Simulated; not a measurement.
**GeN+ (triplet): from Hartree-Fock to the top rungs at distance Ge1–N2 = 2.363 Å, cc-pVDZ**

Aim: climb from Hartree-Fock through coupled cluster and multireference methods for GeN+ (triplet) at one geometry and basis, and see what each rung misses.

The runs use an electronic-structure code, Gaussian basis; cc-pVDZ, core rule «outside noble gas», up to 15 orbitals frozen.

The runs, in order: UHF; CCSD(T) on ROHF; CCSD(T) on UHF; BCCD(T) on ROHF; CISD as a restricted active space (open shells left free, so some higher excitations enter); CCSDT(Q) on ROHF; CCSDT(Q) on UHF; CCSDTQ on ROHF; CCSDTQ on UHF; CASSCF and MRCISD+Q, 4 electrons in 4 orbitals; CASSCF and NEVPT2, 4 electrons in 4 orbitals; CASSCF and MRCISD+Q, 8 electrons in 8 orbitals; CASSCF and NEVPT2, 8 electrons in 8 orbitals; Full CI.

3 further runs of the same task are left out: 2 for a known fault of the program, 1 that didn't finish. Runs told in other sessions of the task aren't counted.

### 1 The geometry

The geometry derives from a PBE0/def2-TZVP stationary point (not a proven minimum). One bond is set to the value named and the two fragments are kept rigid. No spin-orbit coupling is included. The filled d shell of Ge may be among the frozen orbitals whatever the setting's name suggests.

2 atoms, charge 1, spin multiplicity 3.

Atoms are counted from 1 here; the program's logs count them from 0.

No contacts short enough for the rule that draws bonds.

Coordinates:

```xyz
2
GeN
Ge    0.0000    0.0000    0.0000
N     0.0000    0.0000    2.3630
```

In the tables R marks a restricted open-shell determinant and U an unrestricted one; 'pair' is the active space of 4 electrons in 4 orbitals; 'valence' is the active space of 8 electrons in 8 orbitals; energies count from the table's Hartree-Fock row.

### 2 UHF

Contents of in.yaml:

```yaml
crystal:
  periodic: [false, false, false]
  atoms:
    - {symbol: Ge, position_ang: [0.000000, 0.000000, 0.000000]}
    - {symbol: N, position_ang: [0.000000, 0.000000, 2.363000]}
basis:
  gaussian: {orbitals: cc-pVDZ}
total_charge: 1
magnetization: {spin_polarized: true, initial_magnetization: 2}
hamiltonian: {xc: hf}
output: {orbitals: {seedname: orbitals}}
```

Command:

```
$ dft run in.yaml --threads 1 --pin off --events-out ev --progress --plain --max-ram 4096MiB --backend cpu
```

What it wrote:

```text
Functional definition: HF
  name "HF"
  cite "Fock, Z. Phys. 61, 126 (1930) doi:10.1007/BF01340294"
  parent pbe
  exchange = exact_x
  correlation = 0
465 factors; integrals over basis functions are off by at most 5.1e-4 eV
mean field evaluation 1: about -57931.9391 eV, gradient 3.5e1 eV
mean field evaluation 2: about -57931.9764 eV, gradient 3.5e1 eV
mean field evaluation 4: about -57940.5333 eV, gradient 8.8e0 eV
mean field evaluation 8: about -57941.3037 eV, gradient 2.7e0 eV
mean field evaluation 16: about -57944.2694 eV, gradient 1.7e-1 eV
mean field evaluation 32: about -57944.2696 eV, gradient 3.3e-4 eV
mean field evaluation 64: about -57943.0292 eV, gradient 2.0e0 eV
mean field evaluation 96: about -57937.5879 eV, gradient 1.9e1 eV
mean field evaluation 128: about -57940.4707 eV, gradient 5.5e0 eV
mean field evaluation 160: about -57941.4248 eV, gradient 2.9e0 eV
mean field evaluation 192: about -57941.3035 eV, gradient 1.4e-5 eV
mean field -57944.26959990 eV, -2129.4126317596 hartree, gradient 6.5e-6 eV, S^2 2.985019; 7 other end points of the search recorded, 0 dependent functions left out
reference -57944.26959990 eV, -2129.4126317596 hartree; 20, 18 occupied and 21, 23 virtual orbitals, 465 factors
Total energy: -57944.26959990 eV, -2129.4126317596 hartree
```

Wall time 2.5 s (1 thread of AMD EPYC 7R13, shared host).

From the report: ⟨S²⟩ of the determinant 2.985 (pure triplet: 2.00). The determinant of HF (⟨S²⟩ 2.99) is far from a pure spin state, so its energy mixes those of several spin states; that is harmless only where they are near-degenerate.

### 3 CCSD(T) on ROHF

Contents of in.yaml:

```yaml
crystal:
  periodic: [false, false, false]
  atoms:
    - {symbol: Ge, position_ang: [0.000000, 0.000000, 0.000000]}
    - {symbol: N, position_ang: [0.000000, 0.000000, 2.363000]}
basis:
  gaussian: {orbitals: cc-pVDZ}
total_charge: 1
magnetization: {spin_polarized: false, initial_magnetization: 2}
correlation: {method: ccsd_t, electrons: outside_noble_gas}
```

Same command.

What it wrote, shortened:

```text
Functional definition: HF
  name "HF"
  cite "Fock, Z. Phys. 61, 126 (1930) doi:10.1007/BF01340294"
  parent pbe
[...]
465 factors; integrals over basis functions are off by at most 5.1e-4 eV
[...]
mean field -57943.06901420 eV, -2129.3685110491 hartree, gradient 4.9e-6 eV, S^2 2.000000; 12 other end points of the search recorded, 0 dependent functions left out
[...]
determinant -57943.06901420 eV, -2129.3685110491 hartree, with singles and doubles -57948.45334305 eV, -2129.5663814846 hartree
determinant -57941.21364325 eV, -2129.3003274243 hartree, with singles and doubles -57947.64228662 eV, -2129.5365757106 hartree
determinant -57941.21364325 eV, -2129.3003274243 hartree, with singles and doubles -57947.64227955 eV, -2129.5365754507 hartree
determinant -57940.74824267 eV, -2129.2832242683 hartree, with singles and doubles -57945.35406869 eV, -2129.4524852526 hartree
[...]
determinant -57941.21364325 eV, -2129.3003274243 hartree, with singles and doubles -57947.90337853 eV, -2129.5461706613 hartree
[...]
determinant -57940.42537965 eV, -2129.2713592711 hartree, with singles and doubles -57947.70730880 eV, -2129.5389652318 hartree
determinant -57940.42537965 eV, -2129.2713592711 hartree, with singles and doubles -57947.99433952 eV, -2129.5495134162 hartree
unrestricted determinant -57944.26959990 eV, -2129.4126317596 hartree, S^2 2.9850
15 core orbitals not correlated: weight in the atoms' cores, before any rotation towards them, 1.000 or more for the frozen orbitals, at most 0.000 for the correlated occupied ones
reference -57943.06901420 eV, -2129.3685110491 hartree; 5, 3 occupied and 21, 23 virtual orbitals, 465 factors
second order -4.16306002 eV of doubles, -0.11277226 eV of singles
cycle   1  -5.38651478 eV  change   -2.9e-6 eV  update   4.1e-6
perturbative correction -0.19894789 eV, -0.0073112000 hartree
Total energy: -57948.65447687 eV, -2129.5737730161 hartree
```

It took 13 s on 1 thread of AMD EPYC 7R13, shared host.

From the report: correlation -5.5855 eV; T1 0.055; largest double amplitude 0.19.

### 4 CCSD(T) on UHF

Changes to in.yaml since step 3:

```diff
@@ -8,3 +8,3 @@
 total_charge: 1
-magnetization: {spin_polarized: false, initial_magnetization: 2}
+magnetization: {spin_polarized: true, initial_magnetization: 2}
 correlation: {method: ccsd_t, electrons: outside_noble_gas}
```

Launched as before.

What it wrote, shortened:

```text
Functional definition: HF
  name "HF"
  cite "Fock, Z. Phys. 61, 126 (1930) doi:10.1007/BF01340294"
  parent pbe
[...]
465 factors; integrals over basis functions are off by at most 5.1e-4 eV
[...]
mean field -57944.26959990 eV, -2129.4126317596 hartree, gradient 2.6e-6 eV, S^2 2.985019; 19 other end points of the search recorded, 0 dependent functions left out
determinant -57944.26959990 eV, -2129.4126317596 hartree, with singles and doubles -57948.13068607 eV, -2129.5545240594 hartree
determinant -57943.96216435 eV, -2129.4013337116 hartree, with singles and doubles -57948.45939553 eV, -2129.5666039092 hartree
determinant -57942.71263764 eV, -2129.3554144520 hartree, with singles and doubles -57947.12335763 eV, -2129.5175054221 hartree
determinant -57942.53413924 eV, -2129.3488547568 hartree, with singles and doubles -57946.68108281 eV, -2129.5012521222 hartree
[...]
determinant -57940.79153670 eV, -2129.2848152945 hartree, with singles and doubles -57944.93997207 eV, -2129.4372674826 hartree
determinant -57940.77520042 eV, -2129.2842149476 hartree, with singles and doubles -57945.54751575 eV, -2129.4595943011 hartree
determinant -57944.26959990 eV, -2129.4126317596 hartree, with singles and doubles -57948.14048104 eV, -2129.5548840178 hartree
determinant -57943.96216435 eV, -2129.4013337116 hartree, with singles and doubles -57948.48067161 eV, -2129.5673857907 hartree
15 core orbitals not correlated: weight in the atoms' cores, before any rotation towards them, 1.000 or more for the frozen orbitals, at most 0.000 for the correlated occupied ones
reference -57943.96216435 eV, -2129.4013337116 hartree; 5, 3 occupied and 21, 23 virtual orbitals, 465 factors
second order -3.27109528 eV of doubles, -0.00000000 eV of singles
cycle   1  -4.51850609 eV  change    1.2e-6 eV  update   1.8e-6
perturbative correction -0.15507782 eV, -0.0056990048 hartree
Total energy: -57948.63574826 eV, -2129.5730847525 hartree
```

It took 14 s on 1 thread of AMD EPYC 7R13, shared host.

From the report: ⟨S²⟩ of the determinant 2.604 (pure triplet: 2.00); correlation -4.6736 eV; T1 0.071; largest double amplitude 0.17. The determinant of CCSD(T) (⟨S²⟩ 2.60) is far from a pure spin state, so its energy mixes those of several spin states; high orders of coupled cluster remove much of that, low ones don't.

### 5 BCCD(T) on ROHF

Changes to in.yaml since step 4:

```diff
@@ -8,3 +8,3 @@
 total_charge: 1
-magnetization: {spin_polarized: true, initial_magnetization: 2}
-correlation: {method: ccsd_t, electrons: outside_noble_gas}
+magnetization: {spin_polarized: false, initial_magnetization: 2}
+correlation: {method: bccd_t, electrons: outside_noble_gas}
```

Launched as before.

What it wrote, shortened:

```text
Functional definition: HF
  name "HF"
  cite "Fock, Z. Phys. 61, 126 (1930) doi:10.1007/BF01340294"
  parent pbe
[...]
465 factors; integrals over basis functions are off by at most 5.1e-4 eV
[...]
mean field -57943.06901420 eV, -2129.3685110491 hartree, gradient 4.9e-6 eV, S^2 2.000000; 12 other end points of the search recorded, 0 dependent functions left out
[...]
determinant -57943.06901420 eV, -2129.3685110491 hartree, with singles and doubles -57948.45334305 eV, -2129.5663814846 hartree
determinant -57941.21364325 eV, -2129.3003274243 hartree, with singles and doubles -57947.64228662 eV, -2129.5365757106 hartree
determinant -57941.21364325 eV, -2129.3003274243 hartree, with singles and doubles -57947.64227955 eV, -2129.5365754507 hartree
determinant -57940.74824267 eV, -2129.2832242683 hartree, with singles and doubles -57945.35406869 eV, -2129.4524852526 hartree
[...]
determinant -57941.21364325 eV, -2129.3003274243 hartree, with singles and doubles -57947.90337853 eV, -2129.5461706613 hartree
[...]
determinant -57940.42537965 eV, -2129.2713592711 hartree, with singles and doubles -57947.70730880 eV, -2129.5389652318 hartree
determinant -57940.42537965 eV, -2129.2713592711 hartree, with singles and doubles -57947.99433952 eV, -2129.5495134162 hartree
unrestricted determinant -57944.26959990 eV, -2129.4126317596 hartree, S^2 2.9850
15 core orbitals not correlated: weight in the atoms' cores, before any rotation towards them, 1.000 or more for the frozen orbitals, at most 0.000 for the correlated occupied ones
reference -57943.06901420 eV, -2129.3685110491 hartree; 5, 3 occupied and 21, 23 virtual orbitals, 465 factors
second order -4.16306002 eV of doubles, -0.11277226 eV of singles
cycle   1  -5.37151677 eV  change    1.5e-2 eV  update   2.4e-2
[...]
cycle  15  -5.37811770 eV  change    6.7e-6 eV  update   4.9e-6
perturbative correction -0.19763130 eV, -0.0072628162 hartree
Total energy: -57948.64476320 eV, -2129.5734160454 hartree
```

It took 12 s on 1 thread of AMD EPYC 7R13, shared host.

From the report: correlation -5.5757 eV; largest double amplitude 0.17.

### 6 CISD as a restricted active space (open shells left free, so some higher excitations enter)

Changes to in.yaml since step 5:

```diff
@@ -9,2 +9,2 @@
 magnetization: {spin_polarized: false, initial_magnetization: 2}
-correlation: {method: bccd_t, electrons: outside_noble_gas}
+correlation: {active_space: {ras: {orbitals: [3, 2, 21], electrons: 8, max_holes: 2, max_particles: 2}, fixed_orbitals: true}}
```

Launched as before.

What it wrote, shortened:

```text
Functional definition: HF
  name "HF"
  cite "Fock, Z. Phys. 61, 126 (1930) doi:10.1007/BF01340294"
  parent pbe
[...]
465 factors; integrals over basis functions are off by at most 5.1e-4 eV
[...]
mean field -57943.06901420 eV, -2129.3685110491 hartree, gradient 4.9e-6 eV, S^2 2.000000; 7 other end points of the search recorded, 0 dependent functions left out
reference -57943.06901420 eV, -2129.3685110491 hartree; 20, 18 occupied and 21, 23 virtual orbitals, 465 factors
state -57948.09157187 eV, -2129.5530866391 hartree
Total energy: -57948.09157187 eV, -2129.5530866391 hartree
```

Run time: 2.6 s. Hardware: 1 thread of AMD EPYC 7R13, shared host.

From the report: 9,528 determinants.

### 7 CCSDT(Q) on ROHF

Changes to in.yaml since step 6:

```diff
@@ -9,2 +9,2 @@
 magnetization: {spin_polarized: false, initial_magnetization: 2}
-correlation: {active_space: {ras: {orbitals: [3, 2, 21], electrons: 8, max_holes: 2, max_particles: 2}, fixed_orbitals: true}}
+correlation: {method: ccsdt_q, electrons: outside_noble_gas}
```

Same command.

What it wrote, shortened:

```text
Functional definition: HF
  name "HF"
  cite "Fock, Z. Phys. 61, 126 (1930) doi:10.1007/BF01340294"
  parent pbe
[...]
764 factors; integrals over basis functions are off by at most 9.1e-8 eV
[...]
mean field -57943.06905031 eV, -2129.3685123761 hartree, gradient 1.7e-6 eV, S^2 2.000000; 11 other end points of the search recorded, 0 dependent functions left out
[...]
determinant -57943.06905031 eV, -2129.3685123761 hartree, with singles and doubles -57948.45337357 eV, -2129.5663826064 hartree
determinant -57941.21368444 eV, -2129.3003289379 hartree, with singles and doubles -57947.64227756 eV, -2129.5365753778 hartree
determinant -57940.74829478 eV, -2129.2832261835 hartree, with singles and doubles -57945.35412212 eV, -2129.4524872163 hartree
determinant -57940.60728306 eV, -2129.2780440981 hartree, with singles and doubles -57945.70526779 eV, -2129.4653915815 hartree
[...]
determinant -57941.21368444 eV, -2129.3003289379 hartree, with singles and doubles -57947.90341104 eV, -2129.5461718562 hartree
determinant -57940.42541312 eV, -2129.2713605014 hartree, with singles and doubles -57947.70733003 eV, -2129.5389660118 hartree
determinant -57940.42541312 eV, -2129.2713605014 hartree, with singles and doubles -57947.99437716 eV, -2129.5495147994 hartree
unrestricted determinant -57944.26963366 eV, -2129.4126330004 hartree, S^2 2.9850
15 core orbitals not correlated: weight in the atoms' cores, before any rotation towards them, 1.000 or more for the frozen orbitals, at most 0.000 for the correlated occupied ones
reference -57943.06905031 eV, -2129.3685123761 hartree; 5, 3 occupied and 21, 23 virtual orbitals, 764 factors
second order -4.16306714 eV of doubles, -0.11277114 eV of singles
cycle   1  -4.90552590 eV  change   -6.3e-1 eV  update   1.0e-1
[...]
cycle  28  -5.64651620 eV  change    1.2e-7 eV  update   8.4e-7
perturbative correction -0.02101120 eV, -0.0007721474 hartree
Total energy: -57948.73657772 eV, -2129.5767901666 hartree
```

It took 19 s on 1 thread of AMD EPYC 7R13, shared host.

From the report: correlation -5.6675 eV; T1 0.055; largest double amplitude 0.21.

### 8 CCSDT(Q) on UHF

Changes to in.yaml since step 7:

```diff
@@ -8,3 +8,3 @@
 total_charge: 1
-magnetization: {spin_polarized: false, initial_magnetization: 2}
+magnetization: {spin_polarized: true, initial_magnetization: 2}
 correlation: {method: ccsdt_q, electrons: outside_noble_gas}
```

Launched as before.

What it wrote, shortened:

```text
Functional definition: HF
  name "HF"
  cite "Fock, Z. Phys. 61, 126 (1930) doi:10.1007/BF01340294"
  parent pbe
[...]
764 factors; integrals over basis functions are off by at most 9.1e-8 eV
[...]
mean field -57944.26963366 eV, -2129.4126330004 hartree, gradient 4.5e-6 eV, S^2 2.985019; 16 other end points of the search recorded, 0 dependent functions left out
determinant -57944.26963366 eV, -2129.4126330004 hartree, with singles and doubles -57948.13071581 eV, -2129.5545251523 hartree
determinant -57943.96219577 eV, -2129.4013348663 hartree, with singles and doubles -57948.45942644 eV, -2129.5666050450 hartree
determinant -57942.71268980 eV, -2129.3554163690 hartree, with singles and doubles -57947.12340510 eV, -2129.5175071665 hartree
determinant -57942.53420409 eV, -2129.3488571401 hartree, with singles and doubles -57946.68114374 eV, -2129.5012543613 hartree
[...]
determinant -57940.95732890 eV, -2129.2909080457 hartree, with singles and doubles -57945.36052178 eV, -2129.4527223995 hartree
determinant -57944.26963366 eV, -2129.4126330004 hartree, with singles and doubles -57948.14051072 eV, -2129.5548851086 hartree
determinant -57943.96219577 eV, -2129.4013348663 hartree, with singles and doubles -57948.48070218 eV, -2129.5673869141 hartree
15 core orbitals not correlated: weight in the atoms' cores, before any rotation towards them, 1.000 or more for the frozen orbitals, at most 0.000 for the correlated occupied ones
reference -57943.96219577 eV, -2129.4013348663 hartree; 5, 3 occupied and 21, 23 virtual orbitals, 764 factors
second order -3.27109423 eV of doubles, -0.00000000 eV of singles
cycle   1  -3.90915268 eV  change   -6.4e-1 eV  update   8.4e-2
[...]
cycle  30  -4.75850365 eV  change   -1.2e-7 eV  update   5.6e-7
perturbative correction -0.01891808 eV, -0.0006952268 hartree
Total energy: -57948.73961750 eV, -2129.5769018766 hartree
```

Wall time 22 s (1 thread of AMD EPYC 7R13, shared host).

From the report: ⟨S²⟩ of the determinant 2.604 (pure triplet: 2.00); correlation -4.7774 eV; T1 0.087; largest double amplitude 0.22. The determinant of CCSDT(Q) (⟨S²⟩ 2.60) is far from a pure spin state, so its energy mixes those of several spin states; high orders of coupled cluster remove much of that, low ones don't.

### 9 CCSDTQ on ROHF

Changes to in.yaml since step 8:

```diff
@@ -8,3 +8,3 @@
 total_charge: 1
-magnetization: {spin_polarized: true, initial_magnetization: 2}
-correlation: {method: ccsdt_q, electrons: outside_noble_gas}
+magnetization: {spin_polarized: false, initial_magnetization: 2}
+correlation: {method: ccsdtq, electrons: outside_noble_gas}
```

Command:

```
$ dft run in.yaml --threads 2 --pin off --events-out ev --progress --plain --max-ram 24576MiB --backend cuda --devices 0, --max-vram 18GiB
```

What it wrote, shortened:

```text
Functional definition: HF
  name "HF"
  cite "Fock, Z. Phys. 61, 126 (1930) doi:10.1007/BF01340294"
  parent pbe
[...]
764 factors; integrals over basis functions are off by at most 9.1e-8 eV
[...]
mean field -57943.06905031 eV, -2129.3685123761 hartree, gradient 1.7e-6 eV, S^2 2.000000; 11 other end points of the search recorded, 0 dependent functions left out
[...]
determinant -57943.06905031 eV, -2129.3685123761 hartree, with singles and doubles -57948.45337225 eV, -2129.5663825577 hartree
determinant -57941.21368444 eV, -2129.3003289379 hartree, with singles and doubles -57947.64227842 eV, -2129.5365754093 hartree
determinant -57940.74829478 eV, -2129.2832261835 hartree, with singles and doubles -57945.35411905 eV, -2129.4524871033 hartree
determinant -57940.60728306 eV, -2129.2780440981 hartree, with singles and doubles -57945.70528559 eV, -2129.4653922356 hartree
[...]
determinant -57941.21368444 eV, -2129.3003289379 hartree, with singles and doubles -57947.90340926 eV, -2129.5461717908 hartree
[...]
determinant -57940.42541312 eV, -2129.2713605014 hartree, with singles and doubles -57947.70733058 eV, -2129.5389660320 hartree
determinant -57940.42541312 eV, -2129.2713605014 hartree, with singles and doubles -57947.99437491 eV, -2129.5495147165 hartree
unrestricted determinant -57944.26963366 eV, -2129.4126330004 hartree, S^2 2.9850
15 core orbitals not correlated: weight in the atoms' cores, before any rotation towards them, 1.000 or more for the frozen orbitals, at most 0.000 for the correlated occupied ones
reference -57943.06905031 eV, -2129.3685123761 hartree; 5, 3 occupied and 21, 23 virtual orbitals, 764 factors
second order -4.16306714 eV of doubles, -0.11277114 eV of singles
cycle   1  -4.90552756 eV  change   -6.3e-1 eV  update   1.0e-1
[...]
cycle  30  -5.66644758 eV  change   -3.3e-8 eV  update   4.7e-7
Total energy: -57948.73549789 eV, -2129.5767504839 hartree
```

Wall time 35 s (1 × H100 (card shared with other runs) with 2 threads of AMD EPYC 7R13, shared host); peak host memory 0.83 GiB.

From the report: correlation -5.6664 eV; T1 0.054; largest double amplitude 0.22.

### 10 CCSDTQ on UHF

Changes to in.yaml since step 9:

```diff
@@ -8,3 +8,3 @@
 total_charge: 1
-magnetization: {spin_polarized: false, initial_magnetization: 2}
+magnetization: {spin_polarized: true, initial_magnetization: 2}
 correlation: {method: ccsdtq, electrons: outside_noble_gas}
```

The command is unchanged.

What it wrote, shortened:

```text
Functional definition: HF
  name "HF"
  cite "Fock, Z. Phys. 61, 126 (1930) doi:10.1007/BF01340294"
  parent pbe
[...]
764 factors; integrals over basis functions are off by at most 9.1e-8 eV
[...]
mean field -57944.26963366 eV, -2129.4126330004 hartree, gradient 4.5e-6 eV, S^2 2.985019; 16 other end points of the search recorded, 0 dependent functions left out
determinant -57944.26963366 eV, -2129.4126330004 hartree, with singles and doubles -57948.13071404 eV, -2129.5545250874 hartree
determinant -57943.96219577 eV, -2129.4013348663 hartree, with singles and doubles -57948.45942171 eV, -2129.5666048712 hartree
determinant -57942.71268980 eV, -2129.3554163690 hartree, with singles and doubles -57947.12340008 eV, -2129.5175069820 hartree
determinant -57942.53420409 eV, -2129.3488571401 hartree, with singles and doubles -57946.68113950 eV, -2129.5012542056 hartree
[...]
determinant -57941.30357701 eV, -2129.3036324291 hartree, with singles and doubles -57947.24187243 eV, -2129.5218607604 hartree
determinant -57940.95732890 eV, -2129.2909080457 hartree, with singles and doubles -57945.36051798 eV, -2129.4527222596 hartree
determinant -57944.26963366 eV, -2129.4126330004 hartree, with singles and doubles -57948.14050803 eV, -2129.5548850097 hartree
determinant -57943.96219577 eV, -2129.4013348663 hartree, with singles and doubles -57948.48069865 eV, -2129.5673867843 hartree
15 core orbitals not correlated: weight in the atoms' cores, before any rotation towards them, 1.000 or more for the frozen orbitals, at most 0.000 for the correlated occupied ones
reference -57943.96219577 eV, -2129.4013348663 hartree; 5, 3 occupied and 21, 23 virtual orbitals, 764 factors
second order -3.27109423 eV of doubles, -0.00000000 eV of singles
cycle   1  -3.90915357 eV  change   -6.4e-1 eV  update   8.4e-2
[...]
cycle  35  -4.77278716 eV  change   -1.6e-7 eV  update   8.0e-7
Total energy: -57948.73498293 eV, -2129.5767315594 hartree
```

It took 56 s on 1 × H100 (card shared with other runs) with 2 threads of AMD EPYC 7R13, shared host; peak host memory 0.84 GiB.

From the report: ⟨S²⟩ of the determinant 2.604 (pure triplet: 2.00); correlation -4.7728 eV; T1 0.088; largest double amplitude 0.22. The determinant of CCSDTQ (⟨S²⟩ 2.60) is far from a pure spin state, so its energy mixes those of several spin states; high orders of coupled cluster remove much of that, low ones don't.

(Part 1 of 2 ends here.)
